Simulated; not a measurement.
# C₂H₄ClSi radical: single points with varied inputs

Aim: run C₂H₄ClSi radical under a spread of inputs, and see what each costs and gives.

Method: the settings change from run to run; program: unnamed code, Gaussian basis.

### Step 1. The relaxed structure

The structure was relaxed beforehand with PBE0-D4 in a triple-zeta def2 set.

8 atoms, charge 0, spin multiplicity 2.

Atoms are counted from 1 here; the program's logs count them from 0.

Bond lengths: C1–C2 1.335 Å, C1–H5 1.087 Å, C1–H6 1.086 Å, C2–Si3 1.841 Å, C2–H7 1.088 Å, Si3–Cl4 2.059 Å, Si3–H8 1.489 Å. Angles: C2–C1–H5 121.9°, C2–C1–H6 122.0°, H5–C1–H6 116.1°, C1–C2–Si3 122.0°, C1–C2–H7 119.1°, Si3–C2–H7 118.7°, C2–Si3–Cl4 111.3°, C2–Si3–H8 111.0°, Cl4–Si3–H8 109.0°.

### Step 2. r2SCAN/cc-pVTZ-DK

Options: density fitting with cc-pVTZ-jkfit, D4 dispersion.

in.yaml reads:

```yaml
crystal:
  periodic: [false, false, false]
  atoms:
    - {symbol: C, position_ang: [0.647011, 1.027041, -0.659687]}
    - {symbol: C, position_ang: [0.628526, -0.066651, 0.105419]}
    - {symbol: Si, position_ang: [-0.903645, -0.642571, 0.947130]}
    - {symbol: Cl, position_ang: [-1.031598, -2.697935, 0.941341]}
    - {symbol: H, position_ang: [-0.256920, 1.588171, -0.880595]}
    - {symbol: H, position_ang: [1.563892, 1.404865, -1.102498]}
    - {symbol: H, position_ang: [1.561275, -0.591005, 0.301565]}
    - {symbol: H, position_ang: [-2.116341, -0.079115, 0.291527]}
basis:
  gaussian: {orbitals: cc-pVTZ-DK, fitting: {mean_field: cc-pVTZ-jkfit}}
magnetization: {spin_polarized: true, initial_magnetization: 1}
hamiltonian: {xc: {name: r2SCAN}, dispersion: d4}
output: {forces: true}
```

Command:

```sh
dft run in.yaml --threads 4 --pin off --events-out ev --progress --plain --max-ram 10444MiB
```

Output:

```text
Functional definition: r2SCAN
  name "r2SCAN"
  cite "Furness, Kaplan, Ning, Perdew & Sun, J. Phys. Chem. Lett. 11, 8208 (2020) doi:10.1021/acs.jpclett.0c02405"
  cite "Furness, Kaplan, Ning, Perdew & Sun, J. Phys. Chem. Lett. 11, 9248 (2020) doi:10.1021/acs.jpclett.0c03077"
  parent r2scan
  parameter k0 = 0.174
  parameter k1 = 0.065
  parameter a1 = 4.9479
  exchange = r2scan_x(k0 = k0, k1 = k1, a1 = a1)
  correlation = r2scan_c
520 factors; integrals over basis functions are off by at most 7.3e-1 eV
mean field evaluation 1: about -22578.4217 eV, gradient 5.1e1 eV
mean field evaluation 2: about -22470.0135 eV, gradient 1.3e2 eV
mean field evaluation 4: about -22593.2053 eV, gradient 7.8e0 eV
mean field evaluation 8: about -22593.6112 eV, gradient 2.0e-1 eV
mean field evaluation 16: about -22593.6135 eV, gradient 1.4e-3 eV
mean field -22593.61352684 eV, -830.2999826100 hartree, gradient 5.8e-5 eV, S^2 0.762137; 0 other end points of the search recorded, 0 dependent functions left out
the calculation of the forces begins
reference -22593.61353937 eV, -830.2999830707 hartree; 24, 23 occupied and 160, 161 virtual orbitals, 520 factors
Total energy: -22593.65767228 eV, -830.3016049251 hartree
Relativity: scalar
Atom 0 at     0.647011     1.027041    -0.659687 Å, force     0.024449     0.216419    -0.144278 eV/Å
Atom 1 at     0.628526    -0.066651     0.105419 Å, force     0.034261    -0.163269     0.102310 eV/Å
Atom 2 at    -0.903645    -0.642571     0.947130 Å, force    -0.008642     0.167411     0.023212 eV/Å
Atom 3 at    -1.031598    -2.697935     0.941341 Å, force    -0.018822    -0.234193     0.019412 eV/Å
Atom 4 at    -0.256920     1.588171    -0.880595 Å, force     0.020139    -0.011061     0.004878 eV/Å
Atom 5 at     1.563892     1.404865    -1.102498 Å, force    -0.015763    -0.000355     0.005585 eV/Å
Atom 6 at     1.561275    -0.591005     0.301565 Å, force    -0.005900     0.004851    -0.002770 eV/Å
Atom 7 at    -2.116341    -0.079115     0.291527 Å, force    -0.029722     0.020197    -0.008349 eV/Å
Dipole moment:     0.160983     0.332405    -0.117271 e Å
```

It took 3.6 s on 4 threads of Intel Xeon Platinum 8175M at 2.50GHz, shared host; peak memory 0.31 GiB.

Largest force 0.261 eV/Å, dipole 1.86 D, ⟨S²⟩ 0.762.

### Step 3. B2GP-PLYP/aug-pcseg-2

Edit in.yaml of step 2 so:

```diff
@@ -12,5 +12,4 @@
 basis:
-  gaussian: {orbitals: cc-pVTZ-DK, fitting: {mean_field: cc-pVTZ-jkfit}}
+  gaussian: {orbitals: aug-pcseg-2}
 magnetization: {spin_polarized: true, initial_magnetization: 1}
-hamiltonian: {xc: {name: r2SCAN}, dispersion: d4}
-output: {forces: true}
+hamiltonian: {xc: {name: B2GP-PLYP}}
```

Same command.

Output:

```text
Functional definition: B2GP-PLYP
  name "B2GP-PLYP"
  cite "Karton, Tarnopolsky, Lamère, Schatz & Martin, J. Phys. Chem. A 112, 12868 (2008) doi:10.1021/jp801805p"
  cite "Becke, Phys. Rev. A 38, 3098 (1988) doi:10.1103/PhysRevA.38.3098"
  cite "Lee, Yang & Parr, Phys. Rev. B 37, 785 (1988) doi:10.1103/PhysRevB.37.785"
  parameter a = 0.65
  parameter c = 0.36
  exchange = (1 - a)*b88_x + a*exact_x
  correlation = (1 - c)*lyp_c + c*(mp2_os + mp2_ss)
1759 factors; integrals over basis functions are off by at most 8.9e-4 eV
mean field evaluation 1: about -22514.5541 eV, gradient 3.5e1 eV
mean field evaluation 2: about -22514.6555 eV, gradient 3.5e1 eV
mean field evaluation 4: about -22521.6743 eV, gradient 3.4e0 eV
mean field evaluation 8: about -22521.9775 eV, gradient 8.4e-1 eV
mean field evaluation 16: about -22521.9968 eV, gradient 2.2e-3 eV
mean field -22521.99677256 eV, -827.6681154338 hartree, gradient 3.6e-6 eV, S^2 0.772615; 0 other end points of the search recorded, 0 dependent functions left out
12 core orbitals not correlated: weight in the atoms' cores, before any rotation towards them, 1.000 or more for the frozen orbitals, at most 0.000 for the correlated occupied ones
reference -22521.99691785 eV, -827.6681207731 hartree; 12, 11 occupied and 260, 261 virtual orbitals, 1759 factors
second order -19.04353323 eV of doubles, -0.00000000 eV of singles
Total energy: -22528.85258981 eV, -827.9200620708 hartree
```

It took 18 s on 4 threads of Intel Xeon Platinum 8175M at 2.50GHz, shared host; peak memory 1.3 GiB.

⟨S²⟩ 0.773.

### Step 4. B97M-V/def2-TZVPD

This run has charge +1, multiplicity 1, atoms shaken by 0.03 Å.

in.yaml reads:

```yaml
crystal:
  periodic: [false, false, false]
  atoms:
    - {symbol: C, position_ang: [0.623969, 0.990986, -0.651872]}
    - {symbol: C, position_ang: [0.649855, -0.095073, 0.087367]}
    - {symbol: Si, position_ang: [-0.897154, -0.652449, 0.919431]}
    - {symbol: Cl, position_ang: [-1.077836, -2.659605, 0.940353]}
    - {symbol: H, position_ang: [-0.266079, 1.604419, -0.902142]}
    - {symbol: H, position_ang: [1.595385, 1.387764, -1.127714]}
    - {symbol: H, position_ang: [1.580406, -0.606866, 0.302335]}
    - {symbol: H, position_ang: [-2.067861, -0.087683, 0.251771]}
basis:
  gaussian: {orbitals: def2-TZVPD}
total_charge: 1
hamiltonian: {xc: {name: B97M-V}}
```

Same command.

Output:

```text
Functional definition: B97M-V
  name "B97M-V"
  cite "Mardirossian & Head-Gordon, J. Chem. Phys. 142, 074111 (2015) doi:10.1063/1.4907719"
  cite "Becke, J. Chem. Phys. 107, 8554 (1997) doi:10.1063/1.475007"
  cite "Vydrov & Van Voorhis, J. Chem. Phys. 133, 244103 (2010) doi:10.1063/1.3521275"
  # Of w^i u^j: cxij and so on, Table III.
  parameter cx00 = 1.000
  parameter cx01 = 1.308
  parameter cx02 = 1.901
  parameter cx10 = 0.416
  parameter cx11 = 3.070
  parameter css00 = 1.000
  parameter css02 = -1.855
  parameter css10 = -5.668
  parameter css32 = -20.497
  parameter css42 = -20.364
  parameter cos00 = 1.000
  parameter cos01 = 1.573
  parameter cos03 = -6.298
  parameter cos10 = 2.535
  parameter cos32 = -6.427
  parameter b = 6.0
  parameter c = 0.01
  gx(w, u) = cx00 + cx01*u + cx02*u^2 + (cx10 + cx11*u)*w
  gss(w, u) = css00 + css02*u^2 + css10*w + (css32*w^3 + css42*w^4)*u^2
  gos(w, u) = cos00 + cos01*u + cos03*u^3 + cos10*w + cos32*w^3*u^2
  exchange = spin_sum(e_x_unif_s*gx(b97_w, b97_u_x))
  correlation = spin_sum(e_c_pw_mod_same_spin*gss(b97_w, b97_u_same))
      + integral(e_c_pw_mod_opposite_spin*gos(b97_w_opposite, b97_u_opposite)) + vv10(b, c)
1107 factors; their error is unknown
mean field evaluation 1: about -22514.4964 eV, gradient 7.0e1 eV
mean field evaluation 2: about -22466.3625 eV, gradient 1.3e2 eV
mean field evaluation 4: about -22526.5899 eV, gradient 1.5e1 eV
mean field evaluation 8: about -22527.2136 eV, gradient 2.5e-1 eV
mean field evaluation 16: about -22527.1889 eV, gradient 1.9e-3 eV
mean field -22527.18888405 eV, -827.8589220118 hartree, gradient 3.4e-5 eV, S^2 0.000000; 0 other end points of the search recorded, 0 dependent functions left out
reference -22527.18895359 eV, -827.8589245672 hartree; 23, 23 occupied and 176, 176 virtual orbitals, 1107 factors
Total energy: -22527.18895359 eV, -827.8589245672 hartree
```

Wall time 5.5 s (4 threads of Intel Xeon Platinum 8175M at 2.50GHz, shared host); peak memory 0.33 GiB.

### Step 5. r2SCAN50/def2-TZVP

This run has D4 dispersion.

in.yaml reads:

```yaml
crystal:
  periodic: [false, false, false]
  atoms:
    - {symbol: C, position_ang: [0.647011, 1.027041, -0.659687]}
    - {symbol: C, position_ang: [0.628526, -0.066651, 0.105419]}
    - {symbol: Si, position_ang: [-0.903645, -0.642571, 0.947130]}
    - {symbol: Cl, position_ang: [-1.031598, -2.697935, 0.941341]}
    - {symbol: H, position_ang: [-0.256920, 1.588171, -0.880595]}
    - {symbol: H, position_ang: [1.563892, 1.404865, -1.102498]}
    - {symbol: H, position_ang: [1.561275, -0.591005, 0.301565]}
    - {symbol: H, position_ang: [-2.116341, -0.079115, 0.291527]}
basis:
  gaussian: {orbitals: def2-TZVP}
magnetization: {spin_polarized: true, initial_magnetization: 1}
hamiltonian: {xc: {name: r2SCAN50}, dispersion: d4}
output: {forces: true}
```

The command is unchanged.

Output:

```text
Functional definition: r2SCAN50
  name "r2SCAN50"
  cite "Bursch, Neugebauer, Ehlert & Grimme, J. Chem. Phys. 156, 134105 (2022) doi:10.1063/5.0086040"
  cite "Furness, Kaplan, Ning, Perdew & Sun, J. Phys. Chem. Lett. 11, 8208 (2020) doi:10.1021/acs.jpclett.0c02405"
  cite "Furness, Kaplan, Ning, Perdew & Sun, J. Phys. Chem. Lett. 11, 9248 (2020) doi:10.1021/acs.jpclett.0c03077"
  parent r2scan
  parameter a = 0.5
  parameter k0 = 0.174
  parameter k1 = 0.065
  parameter a1 = 4.9479
  exchange = (1 - a)*r2scan_x(k0 = k0, k1 = k1, a1 = a1) + a*exact_x
  correlation = r2scan_c
1185 factors; their error is unknown
mean field evaluation 1: about -22529.5993 eV, gradient 3.4e1 eV
mean field evaluation 2: about -22524.8387 eV, gradient 4.3e1 eV
mean field evaluation 4: about -22536.5446 eV, gradient 2.3e0 eV
mean field evaluation 8: about -22536.6231 eV, gradient 1.4e-1 eV
mean field evaluation 16: about -22536.7802 eV, gradient 5.7e-3 eV
mean field -22536.78017655 eV, -828.2113955101 hartree, gradient 1.5e-5 eV, S^2 0.779671; 2 other end points of the search recorded, 0 dependent functions left out
the calculation of the forces begins
reference -22536.78018434 eV, -828.2113957961 hartree; 24, 23 occupied and 136, 137 virtual orbitals, 1185 factors
Total energy: -22536.83956597 eV, -828.2135780309 hartree
Atom 0 at     0.647011     1.027041    -0.659687 Å, force     0.002329    -0.155393     0.116014 eV/Å
Atom 1 at     0.628526    -0.066651     0.105419 Å, force     0.061497     0.177268    -0.137795 eV/Å
Atom 2 at    -0.903645    -0.642571     0.947130 Å, force    -0.020457    -0.045635    -0.220256 eV/Å
Atom 3 at    -1.031598    -2.697935     0.941341 Å, force     0.023672     0.251068    -0.003240 eV/Å
Atom 4 at    -0.256920     1.588171    -0.880595 Å, force     0.261381    -0.184582     0.077093 eV/Å
Atom 5 at     1.563892     1.404865    -1.102498 Å, force    -0.270900    -0.122170     0.141457 eV/Å
Atom 6 at     1.561275    -0.591005     0.301565 Å, force    -0.261526     0.173805    -0.075790 eV/Å
Atom 7 at    -2.116341    -0.079115     0.291527 Å, force     0.204003    -0.094363     0.102518 eV/Å
Dipole moment:     0.166425     0.368500    -0.118638 e Å
```

Wall time 6.5 s (4 threads of Intel Xeon Platinum 8175M at 2.50GHz, shared host); peak memory 0.53 GiB.

Largest force 0.329 eV/Å, dipole 2.02 D, ⟨S²⟩ 0.780.

### Step 6. RPBE/def2-mTZVP

Set apart from the defaults: restricted open-shell orbitals, atoms shaken by 0.15 Å, density fitting with def2-universal-jkfit, D4 dispersion, relativity set to none.

in.yaml reads:

```yaml
crystal:
  periodic: [false, false, false]
  atoms:
    - {symbol: C, position_ang: [0.612628, 1.046471, -0.675398]}
    - {symbol: C, position_ang: [0.590365, 0.036527, 0.225172]}
    - {symbol: Si, position_ang: [-0.881019, -0.599459, 0.817613]}
    - {symbol: Cl, position_ang: [-1.215477, -2.795367, 0.849458]}
    - {symbol: H, position_ang: [-0.344054, 1.480541, -0.780464]}
    - {symbol: H, position_ang: [1.178515, 1.662658, -1.041726]}
    - {symbol: H, position_ang: [1.517952, -0.711981, 0.346459]}
    - {symbol: H, position_ang: [-2.048621, -0.039719, 0.118703]}
basis:
  gaussian: {orbitals: def2-mTZVP, fitting: {mean_field: def2-universal-jkfit}}
magnetization: {spin_polarized: false, initial_magnetization: 1}
hamiltonian: {xc: {name: RPBE}, dispersion: d4, pseudopotentials: {relativity: none}}
```

Same command.

Output:

```text
Functional definition: RPBE
  name "RPBE"
  cite "Hammer, Hansen & Nørskov, Phys. Rev. B 59, 7413 (1999) doi:10.1103/PhysRevB.59.7413"
  cite "Perdew, Burke & Ernzerhof, Phys. Rev. Lett. 77, 3865 (1996) doi:10.1103/PhysRevLett.77.3865"
  parameter kappa = 0.804
  parameter beta = 0.06672455060314922
  exchange = rpbe_x(kappa = kappa, mu = beta*pi^2/3)
  correlation = pbe_c(beta = beta)
478 factors; integrals over basis functions are off by at most 6.0e-1 eV
mean field evaluation 1: about -22516.6357 eV, gradient 7.9e1 eV
mean field evaluation 2: about -22516.6369 eV, gradient 7.9e1 eV
mean field evaluation 4: about -22534.4777 eV, gradient 2.3e1 eV
mean field evaluation 8: about -22536.1041 eV, gradient 8.8e-1 eV
mean field evaluation 16: about -22536.1072 eV, gradient 1.7e-4 eV
mean field evaluation 32: about -22504.7954 eV, gradient 3.5e1 eV
mean field -22536.10715495 eV, -828.1866624224 hartree, gradient 4.9e-5 eV, S^2 0.750000; 1 other end points of the search recorded, 0 dependent functions left out
reference -22536.10719652 eV, -828.1866639502 hartree; 24, 23 occupied and 70, 71 virtual orbitals, 478 factors
Total energy: -22536.77587193 eV, -828.2112373180 hartree
```

Run time: 1.4 s. Hardware: 4 threads of Intel Xeon Platinum 8175M at 2.50GHz, shared host.

[end of part 1 of 2]
